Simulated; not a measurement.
# GaMo3: one candidate structure, part 2 of 2

Where does GaMo3 go from the start given, structure reported for this formula (Pm-3n, No. 223)?

DFT PBE, scalar-relativistic, plane waves, PAW.

**4. Relaxing cell and atoms**

Input file input.yaml:

```yaml
crystal:
  lattice:
    - [4.9710140231, 0.0, 0.0]
    - [0.0, 4.9710140231, 0.0]
    - [0.0, 0.0, 4.9710140231]
  atoms:
    - { symbol: Ga, position: [0.0, 0.0, 0.0] }
    - { symbol: Ga, position: [0.5, 0.5, 0.5] }
    - { symbol: Mo, position: [0.25, 0.0, 0.5] }
    - { symbol: Mo, position: [0.5, 0.75, 0.0] }
    - { symbol: Mo, position: [0.75, 0.0, 0.5] }
    - { symbol: Mo, position: [0.5, 0.25, 0.0] }
    - { symbol: Mo, position: [0.0, 0.5, 0.75] }
    - { symbol: Mo, position: [0.0, 0.5, 0.25] }
basis:
  ecutwfc: 420
kpoints:
  mp_grid: { grid: [8, 8, 8] }
hamiltonian:
  xc: pbe
scf:
  occupations: { method: gaussian, width: 0.1 }
output:
  forces: true
  stress: true
  eigenvalues: true
relax:
  adjacent_minimum: "off"
  f_tol: 0.01
  max_steps: 80
  cell: { stress_tol: 0.05 }
```

Run with:

```bash
$ dft run input.yaml --threads 1 --pin off --max-ram 2560MiB --backend cpu --events-out ev --progress --plain --runs-dir out
```

The program printed:

```text
Warning: RAYON_NUM_THREADS=1 ignored (pool sized by the plan → 1); use --threads N
Engine: dft, x86_64-unknown-linux-gnu
Pseudopotentials: kind: paw
Pseudopotential: Ga, paw, valence charge 13, recommended cutoff 420 eV (normal), Ga.paw
Pseudopotential: Mo, paw, valence charge 14, recommended cutoff 420 eV (normal), Mo.paw
Functional definition: PBE
  parameter kappa = 0.804
  parameter beta = 0.06672455060314922
  exchange = pbe_x(kappa = kappa, mu = beta*pi^2/3)
  correlation = pbe_c(beta = beta)
Crystal: 8 atoms, lattice volume = 122.839 Å³
Basis set: ecut = 420 eV, 2469 PW (Γ), exchange–correlation on 72×72×72 points (8 copies of the dense FFT grid, shifted against one another)
Bands: 66, of which v1, the nominal top of the filled ones, is band 55 counted from 1 (54 counted from 0)
Symmetry: 48 space group operations
Space group: Pm-3n (ITA 223), of the structure as read, at distance tolerance 5.0e-5 Å
k-points: 35 of 512
Non-local potential: Ga, projectors of the file, l = 0: 2, l = 1: 2, l = 2: 3, l = 3: 1
Non-local potential: Mo, projectors of the file, l = 0: 3, l = 1: 2, l = 2: 2, l = 3: 1
PAW form: soft (Blöchl's): semilocal exchange-correlation on the pseudo side does not see the compensation charge
PAW one-centre angular grid: Ga, 590 points (default); XC on 64 Gauss nodes
PAW one-centre angular grid: Mo, 590 points (default); XC on 64 Gauss nodes
Initial density: superposition of atomic densities (neutral atoms: chi_scale 0, normalization atom), corrected by the library's trained network
Initial wavefunctions: pseudopotential atomic-orbital guess
Functional: x = pbe(κ = 0.804, μ = 0.2195149727645171), c = pbe(β = 0.06672455060314922)
SCF iter   1: F=—  HF=-37303.456952 eV  |F-HF|=—  |Δ(HF+E_count)|=         —  Δρ=3.74e-3  dr2=8.58e-3  ethr=1.77e-3  ⟨swp⟩=5.1  Hψ=7653  notcnv=0
preconditioner: auto → Kerker (q_TF=auto, 2.679 Å⁻¹)  [metal: Δε(μ)=0.036 eV  Ē_g=8.507 eV  σ=0.100 eV  W_gap=0.20  n_scr=32 (ndim 8)  ℏωp=26.4 eV  f_vac=0.000  D(μ)=3.96/eV (n_scr^D=26)]
SCF iter   2: F=—  HF=-37303.458454 eV  |F-HF|=—  |Δ(HF+E_count)|=   1.50e-3  Δρ=2.18e-3  dr2=2.74e-3  ethr=7.80e-6  ⟨swp⟩=2.9  Hψ=4642  notcnv=0
SCF iter   3: F=—  HF=-37303.459148 eV  |F-HF|=—  |Δ(HF+E_count)|=   6.95e-4  Δρ=6.16e-4  dr2=2.34e-4  ethr=2.49e-6  ⟨swp⟩=2.0  Hψ=3265  notcnv=0
SCF iter   4: F=—  HF=-37303.458949 eV  |F-HF|=—  |Δ(HF+E_count)|=   1.99e-4  Δρ=2.09e-4  dr2=3.39e-5  ethr=2.13e-7  ⟨swp⟩=2.0  Hψ=3258  notcnv=0
SCF iter   5: F=—  HF=-37303.458921 eV  |F-HF|=—  |Δ(HF+E_count)|=   2.81e-5  Δρ=4.00e-5  dr2=2.13e-6  ethr=3.08e-8  ⟨swp⟩=2.0  Hψ=2917  notcnv=0
SCF iter   6: F=—  HF=-37303.458921 eV  |F-HF|=—  |Δ(HF+E_count)|=   2.75e-7  Δρ=1.14e-5  dr2=1.84e-7  ethr=1.94e-9  ⟨swp⟩=2.0  Hψ=2903  notcnv=0
SCF iter   7: F=-37303.458921 eV  HF=-37303.458921 eV  |F-HF|=8.59e-10  |Δ(HF+E_count)|=   3.07e-8  Δρ=2.11e-6  dr2=3.58e-9  ethr=9.09e-11  ⟨swp⟩=7.3  Hψ=8168  notcnv=0
SCF 1 converged in 7 iterations: F = -37303.458921 eV  dr2 = 3.58e-9
relax step   1: F+E_penalty+E_count = -37303.45892109 eV  Δ(F+E_penalty+E_count) = +0.000e0 eV  max|allowed force component| = 2.002e-17 eV/Å  Δτ_max = 0.0000 Å  P = -0.883 GPa  Ω = 122.839 Å³  (7 SCF iters, dr2 threshold 1.00e-7 eV, accepted)
Crystal: 8 atoms, lattice volume = 121.666 Å³
Basis set: ecut = 420 eV, 2373 PW (Γ), exchange–correlation on 72×72×72 points (8 copies of the dense FFT grid, shifted against one another)
Initial density: handed on by an earlier stage of this run
Initial wavefunctions: those handed on with the density
iter 1 solved again at ethr=2.79e-7 eV; its pass at ethr=3.10e-3 eV (dr2=3.07e-4 eV) is discarded
SCF iter   1: F=—  HF=-37303.457891 eV  |F-HF|=—  |Δ(HF+E_count)|=         —  Δρ=5.42e-4  dr2=2.39e-4  ethr=2.79e-7  ⟨swp⟩=3.1  Hψ=11307  notcnv=0
preconditioner: auto → Kerker (q_TF=auto, 2.683 Å⁻¹)  [metal: Δε(μ)=0.017 eV  Ē_g=8.536 eV  σ=0.100 eV  W_gap=0.09  n_scr=32 (ndim 8)  ℏωp=26.5 eV  f_vac=0.000  D(μ)=3.90/eV (n_scr^D=26)]
SCF iter   2: F=—  HF=-37303.457864 eV  |F-HF|=—  |Δ(HF+E_count)|=   2.72e-5  Δρ=3.33e-4  dr2=8.84e-5  ethr=2.17e-7  ⟨swp⟩=1.0  Hψ=2311  notcnv=0
SCF iter   3: F=—  HF=-37303.457867 eV  |F-HF|=—  |Δ(HF+E_count)|=   2.61e-6  Δρ=5.44e-5  dr2=2.41e-6  ethr=8.04e-8  ⟨swp⟩=2.0  Hψ=3059  notcnv=0
iter 4 did not close the SCF: its close was put off for the readings that it lacked (scf_convergence_deferred on its scf_iter line)
SCF iter   4: F=-37303.457866 eV  HF=-37303.457866 eV  |F-HF|=2.80e-7  |Δ(HF+E_count)|=   7.43e-7  Δρ=1.63e-5  dr2=2.23e-7  ethr=2.19e-9  ⟨swp⟩=2.0  Hψ=3374  notcnv=0
iter 5 did not close the SCF: its close was put off for the readings that it lacked (scf_convergence_deferred on its scf_iter line)
SCF iter   5: F=-37303.457866 eV  HF=-37303.457866 eV  |F-HF|=1.88e-8  |Δ(HF+E_count)|=   7.63e-8  Δρ=5.89e-6  dr2=3.18e-8  ethr=2.03e-10  ⟨swp⟩=2.0  Hψ=3383  notcnv=0
SCF iter   6: F=-37303.457866 eV  HF=-37303.457866 eV  |F-HF|=2.24e-9  |Δ(HF+E_count)|=   7.17e-9  Δρ=1.33e-6  dr2=3.12e-9  ethr=2.89e-11  ⟨swp⟩=1.7  Hψ=5826  notcnv=0
SCF 2 converged in 6 iterations: F = -37303.457866 eV  dr2 = 3.12e-9
relax step   2: F+E_penalty+E_count = -37303.45786603 eV  Δ(F+E_penalty+E_count) = +1.055e-3 eV  max|allowed force component| = 1.041e-17 eV/Å  Δτ_max = 0.0000 Å  P = +1.302 GPa  Ω = 121.666 Å³  energy of the carried Pulay correction = +4.109e-4 eV  (6 SCF iters, dr2 threshold 8.00e-7 eV, rejected (line search))
Crystal: 8 atoms, lattice volume = 122.362 Å³
iter 1 solved again at ethr=9.91e-8 eV; its pass at ethr=3.10e-3 eV (dr2=1.09e-4 eV) is discarded
SCF iter   1: F=—  HF=-37303.460451 eV  |F-HF|=—  |Δ(HF+E_count)|=         —  Δρ=3.23e-4  dr2=8.43e-5  ethr=9.91e-8  ⟨swp⟩=3.1  Hψ=11288  notcnv=0
preconditioner: auto → Kerker (q_TF=auto, 2.680 Å⁻¹)  [metal: Δε(μ)=0.020 eV  Ē_g=8.504 eV  σ=0.100 eV  W_gap=0.11  n_scr=32 (ndim 8)  ℏωp=26.4 eV  f_vac=0.000  D(μ)=3.94/eV (n_scr^D=26)]
SCF iter   2: F=—  HF=-37303.460418 eV  |F-HF|=—  |Δ(HF+E_count)|=   3.27e-5  Δρ=1.98e-4  dr2=3.14e-5  ethr=7.67e-8  ⟨swp⟩=1.0  Hψ=2310  notcnv=0
SCF iter   3: F=—  HF=-37303.460422 eV  |F-HF|=—  |Δ(HF+E_count)|=   4.12e-6  Δρ=3.17e-5  dr2=7.94e-7  ethr=2.86e-8  ⟨swp⟩=2.0  Hψ=3032  notcnv=0
SCF iter   4: F=—  HF=-37303.460417 eV  |F-HF|=—  |Δ(HF+E_count)|=   5.10e-6  Δρ=9.19e-6  dr2=7.11e-8  ethr=7.21e-10  ⟨swp⟩=2.0  Hψ=3383  notcnv=0
SCF iter   5: F=—  HF=-37303.460417 eV  |F-HF|=—  |Δ(HF+E_count)|=   3.83e-8  Δρ=3.30e-6  dr2=1.02e-8  ethr=6.46e-11  ⟨swp⟩=2.0  Hψ=3371  notcnv=0
SCF iter   6: F=—  HF=-37303.460417 eV  |F-HF|=—  |Δ(HF+E_count)|=   2.40e-9  Δρ=7.93e-7  dr2=1.10e-9  ethr=9.29e-12  ⟨swp⟩=2.0  Hψ=3297  notcnv=0
SCF iter   7: F=-37303.460417 eV  HF=-37303.460417 eV  |F-HF|=5.09e-11  |Δ(HF+E_count)|=  1.67e-10  Δρ=1.58e-7  dr2=5.09e-11  ethr=1.00e-12  ⟨swp⟩=3.0  Hψ=8876  notcnv=0
SCF 3 converged in 7 iterations: F = -37303.460417 eV  dr2 = 5.09e-11
relax step   3: F+E_penalty+E_count = -37303.46041677 eV  Δ(F+E_penalty+E_count) = -1.496e-3 eV  max|allowed force component| = 1.162e-17 eV/Å  Δτ_max = 0.0000 Å  P = -0.009 GPa  Ω = 122.362 Å³  energy of the carried Pulay correction = +1.665e-4 eV  (7 SCF iters, accepted)
Initial wavefunctions: pseudopotential atomic-orbital guess (no wavefunctions were taken with the density)
iter 1 solved again at ethr=6.10e-8 eV; its pass at ethr=3.10e-3 eV (dr2=6.71e-5 eV) is discarded
SCF iter   1: F=—  HF=-37303.460288 eV  |F-HF|=—  |Δ(HF+E_count)|=         —  Δρ=8.28e-6  dr2=1.37e-8  ethr=6.10e-8  ⟨swp⟩=3.0  Hψ=12910  notcnv=0
eigensolver tolerance schedule: the retry pair's looser diagonalisation over-reported the residual by 4907.63 of it (diagonalisation noise at 0.11 of the residual, at the tolerance the schedule requests for it); recorded, not acted on — ethr = c·dr2/N_el stays at c = 1.0e-1
preconditioner: auto → Kerker (q_TF=auto, 2.680 Å⁻¹)  [metal: Δε(μ)=0.021 eV  Ē_g=8.506 eV  σ=0.100 eV  W_gap=0.12  n_scr=32 (ndim 8)  ℏωp=26.4 eV  f_vac=0.000  D(μ)=3.94/eV (n_scr^D=26)]
SCF iter   2: F=—  HF=-37303.460252 eV  |F-HF|=—  |Δ(HF+E_count)|=   3.61e-5  Δρ=5.33e-6  dr2=1.02e-8  ethr=1.24e-11  ⟨swp⟩=3.0  Hψ=4700  notcnv=0
SCF iter   3: F=—  HF=-37303.460252 eV  |F-HF|=—  |Δ(HF+E_count)|=   1.27e-9  Δρ=1.54e-6  dr2=6.84e-10  ethr=9.31e-12  ⟨swp⟩=2.9  Hψ=4446  notcnv=0
SCF iter   4: F=—  HF=-37303.460252 eV  |F-HF|=—  |Δ(HF+E_count)|=  6.04e-10  Δρ=3.48e-7  dr2=9.02e-11  ethr=1.00e-12  ⟨swp⟩=2.0  Hψ=3592  notcnv=0
iter 5 did not close the SCF: its close was put off for the readings that it lacked (scf_convergence_deferred on its scf_iter line)
SCF iter   5: F=-37303.460252 eV  HF=-37303.460252 eV  |F-HF|=1.46e-11  |Δ(HF+E_count)|=  4.37e-11  Δρ=1.02e-7  dr2=1.28e-11  ethr=1.00e-12  ⟨swp⟩=2.1  Hψ=2761  notcnv=0
SCF iter   6: F=-37303.460252 eV  HF=-37303.460252 eV  |F-HF|=0.00e0  |Δ(HF+E_count)|=    0.00e0  Δρ=4.83e-8  dr2=2.47e-12  ethr=1.00e-12  ⟨swp⟩=2.1  Hψ=6410  notcnv=0
SCF 4 converged in 6 iterations: F = -37303.460252 eV  dr2 = 2.47e-12
relax step   4: F+E_penalty+E_count = -37303.46025231 eV  Δ(F+E_penalty+E_count) = +1.645e-4 eV  max|allowed force component| = 9.254e-18 eV/Å  Δτ_max = 0.0000 Å  P = -0.008 GPa  Ω = 122.362 Å³  stress off target by 7.97e-3 GPa  SCF on the basis re-selected at this cell (its energy is not comparable with the rows above)  (6 SCF iters)
basis re-selected at this cell: Δ(F+E_penalty+E_count) = +1.645e-4 eV, ΔP = +0.001 GPa vs the last step (what re-selecting the basis moved, of the pressure what is left beyond the Pulay correction that the steps carried, after the strain that the cell walked since its last selection, with what the two solves' SCF thresholds leave and, on support functions, any second-order correction that the steps lacked; it is no measure of the basis error at this ecutwfc). This SCF's stress stands 7.97e-3 GPa from its target on what of the cell is left free (relax.cell.stress_tol is 5.00e-2 GPa) and its largest allowed force component is 9.25e-18 eV/Å (relax.f_tol is 1.00e-2 eV/Å): within both
SCF converged after 6 iterations
Free energy (F): -37303.460252 eV
Harris-Foulkes:  -37303.460252 eV  (|F-HF|=0.00e0)
Internal energy: -37303.440565 eV  (E = F + TS)
E sigma→0 (E₀):  -37303.450408 eV
Entropy (-TS):   -0.019688 eV (-2.461 meV/atom)
Fermi energy:    19.156770 eV
--- Per-component energies (eV) ---
  E_band       = -299.990733
  E_kinetic    = 2883.959133
  E_local      = -7925.761706  (includes V_loc(G=0)·N_el)
  E_nonlocal   = 1706.854712
  E_hartree    = 3106.719178
  E_xc         = -1242.188501
  E_vxc        = -1494.380935  (∫ρ·V_xc dr)
  E_paw        = -23184.538132  (= ΣΔE_a)
  E_vpaw       = -1684.100216  (= ΣTr[D̂ρ^β])
  E_aug_tail   = -0.000017  (compensation charges beyond the density's cutoff)
  E_ewald      = -12648.485231
  E_smearing   = -0.019688  (= −TS)
  E_closure    = 0.000000  (closes the sum)
  Σ components = -37303.460252   (vs F -37303.460252, Δ=0.00e0)
--- Forces (eV/Å), atoms counted from 1 ---
  atom   1  Ga    -0.00000000     0.00000000    -0.00000000
  atom   2  Ga     0.00000000    -0.00000000     0.00000000
  atom   3  Mo     0.00000000     0.00000000    -0.00000000
  atom   4  Mo    -0.00000000     0.00000000    -0.00000000
  atom   5  Mo    -0.00000000    -0.00000000     0.00000000
  atom   6  Mo     0.00000000     0.00000000     0.00000000
  atom   7  Mo     0.00000000    -0.00000000    -0.00000000
  atom   8  Mo    -0.00000000     0.00000000     0.00000000
  max |Σ_I F_I| component: 1.34e-18 eV/Å
--- Stress (GPa, compression-positive) ---
       -0.007966       0.000000      -0.000000
        0.000000      -0.007966      -0.000000
       -0.000000      -0.000000      -0.007966
  P = ⅓ Tr σ = -0.0080 GPa (-0.080 kbar)
--- Band table (eV; the first three rows and the last of 35) ---
  k-point 0: bands = ["-41.9171", "-41.8232", "-41.8232", "-41.5403", "-41.5403", "-41.5403", "-17.0235", "-17.0235", "-16.8474", "-16.1069", "-16.1069", "-16.1069", "-15.6815", "-15.6815", "-15.6815", "-15.6612", "-15.6612", "-15.6612", "-15.5497", "-15.5497", "-15.5497", "-14.9058", "-14.9058", "-14.9058", "4.7249", "4.7249", "4.7441", "4.7441", "4.7565", "4.7565", "4.7565", "4.7729", "4.7729", "4.7729", "9.9318", "11.8663", "14.5919", "14.5919", "14.5919", "15.0266", "15.0266", "15.2590", "15.2590", "15.2590", "15.3663", "16.6191", "16.9118", "16.9118", "16.9118", "17.6036", "17.6036", "17.6036", "17.9878", "17.9878", "20.5549", "20.5549", "20.5549", "21.5876", "21.5876", "21.9874", "21.9874", "21.9874", "22.0235", "22.0235", "22.0235", "22.5192"]
  k-point 1: bands = ["-41.9111", "-41.8259", "-41.8152", "-41.5524", "-41.5403", "-41.5403", "-17.0208", "-16.9857", "-16.8207", "-16.1046", "-16.1046", "-16.0875", "-15.7117", "-15.7117", "-15.6771", "-15.6766", "-15.6273", "-15.6273", "-15.5558", "-15.5558", "-15.5548", "-14.9918", "-14.9060", "-14.9060", "4.7245", "4.7268", "4.7426", "4.7440", "4.7556", "4.7556", "4.7569", "4.7712", "4.7712", "4.7720", "10.0415", "11.8117", "14.6494", "14.6494", "14.7729", "14.8234", "14.9730", "15.3239", "15.3239", "15.4144", "15.5439", "16.5980", "16.6711", "16.7395", "16.7395", "17.5922", "17.7819", "17.7819", "18.0710", "18.0738", "20.4443", "20.5001", "20.5001", "21.3594", "21.4371", "21.8616", "21.8616", "21.9694", "21.9694", "22.1316", "22.1657", "22.4605"]
  k-point 2: bands = ["-41.8962", "-41.8336", "-41.7902", "-41.5864", "-41.5403", "-41.5403", "-17.0127", "-16.9547", "-16.6635", "-16.0993", "-16.0993", "-16.0341", "-15.7387", "-15.7387", "-15.7227", "-15.6624", "-15.5929", "-15.5929", "-15.5692", "-15.5684", "-15.5684", "-15.2322", "-14.9066", "-14.9066", "4.7240", "4.7316", "4.7387", "4.7440", "4.7520", "4.7520", "4.7583", "4.7685", "4.7685", "4.7698", "10.3493", "11.6864", "14.3288", "14.7392", "14.8071", "14.8071", "15.4470", "15.4470", "15.4477", "15.6587", "16.0707", "16.0841", "16.5722", "16.5722", "16.8171", "17.5450", "17.9256", "17.9256", "18.1465", "18.2112", "20.0103", "20.4026", "20.4026", "21.0419", "21.1711", "21.6049", "21.6049", "21.8952", "21.8952", "21.9640", "22.0272", "22.2920"]
  k-point 34: bands = ["-41.6999", "-41.6999", "-41.6999", "-41.6999", "-41.6999", "-41.6999", "-16.0426", "-16.0426", "-16.0426", "-16.0426", "-16.0426", "-16.0426", "-16.0222", "-16.0222", "-15.6910", "-15.6910", "-15.6910", "-15.6910", "-15.6910", "-15.6910", "-15.6202", "-15.6202", "-15.6202", "-15.6202", "4.7356", "4.7356", "4.7356", "4.7356", "4.7454", "4.7454", "4.7454", "4.7454", "4.7454", "4.7454", "12.1521", "12.1521", "15.3329", "15.3329", "15.3329", "15.3329", "15.3329", "15.3329", "16.6354", "16.6354", "16.6354", "16.6354", "16.6354", "16.6354", "18.1056", "18.1056", "18.1056", "18.1056", "18.3535", "18.3535", "18.3535", "18.3535", "18.3535", "18.3535", "20.6444", "20.6444", "20.6444", "20.6444", "20.6444", "20.6444", "21.8316", "21.8316"]
--- Relaxed structure (3 steps of the walk, 2 accepted, 1 SCFs on fresh bases) ---
  F+E_penalty+E_count = -37303.46025231 eV   max|allowed force component| = 9.254e-18 eV/Å   (the final SCF, on the basis selected at the relaxed cell)
  cell:  # Å, volume = 122.3624 Å³
    - [4.964581303492254, 1.4043239177823594e-34, 6.419766481290785e-35]
    - [1.2037062152420224e-35, 4.964581303492254, 0.0]
    - [-6.419766481290785e-35, 0.0, 4.964581303492254]
  atoms:
    - { symbol: Ga, position: [-8.071500165080154e-37, -6.305859503968869e-38, -2.017875041270038e-37] }
    - { symbol: Ga, position: [0.5, 0.5, 0.5] }
    - { symbol: Mo, position: [0.25, -1.8791461321827223e-36, 0.5] }
    - { symbol: Mo, position: [0.5, 0.7500000000000001, -2.0178750412700436e-37] }
    - { symbol: Mo, position: [0.7500000000000001, 9.45878925595328e-37, 0.5] }
    - { symbol: Mo, position: [0.5, 0.25, -2.0178750412700436e-37] }
    - { symbol: Mo, position: [-8.071500165080161e-37, 0.5, 0.7500000000000001] }
    - { symbol: Mo, position: [4.035750082540074e-37, 0.5, 0.25] }
```

Wall time 41 s (1 thread of Intel Xeon 6975P-C (Granite Rapids), shared host); peak memory 0.62 GiB.

The steps of the relaxation:

```csv
step,E - E(step 1) (eV/cell),largest force component (eV/Å),pressure (GPa),volume (Å³)
1,0.0000,0.0000,-0.88,122.84
2,0.0011,0.0000,1.30,121.67
3,-0.0015,0.0000,-0.01,122.36
4,-0.0013,0.0000,-0.01,122.36
```

Step 1 is the start. Step 4 repeats the geometry before it on a plane-wave basis chosen anew for that cell, so its energy need not be comparable with the rows above. Step 2 was tried and not accepted.

|  | before | after | change |
| --- | --- | --- | --- |
| a (Å) | 4.971 | 4.965 | -0.1 % |
| b (Å) | 4.971 | 4.965 | -0.1 % |
| c (Å) | 4.971 | 4.965 | -0.1 % |
| volume (Å³/atom) | 15.35 | 15.30 | -0.4 % |
| shortest distance (Å) | 2.486 | 2.482 | -0.1 % |
| space group (0.01 Å) | Pm-3n | Pm-3n | same |

Forces and stress were held to the start's 48 operations: a distortion of lower symmetry was not tested.

**5. Results**

What follows sums up all 2 parts. Changes of volume or cell count from the first structure of part 1.

Formation energies count from the elements, computed with the same settings in runs not shown here.

| quantity | value |
| --- | --- |
| cell | a = 4.965 Å, b = 4.965 Å, c = 4.965 Å, α = 90.00°, β = 90.00°, γ = 90.00° |
| space group | Pm-3n (No. 223) |
| volume | 15.30 Å³/atom |
| gap on the mesh | none (metal) |
| formation energy from the elements | -0.159 eV/atom |

The space group stayed Pm-3n, and from the first guess the volume went from 15.06 to 15.30 Å³/atom. With -0.16 eV/atom it lies under the elements, which doesn't yet make it stable against other compounds of them.
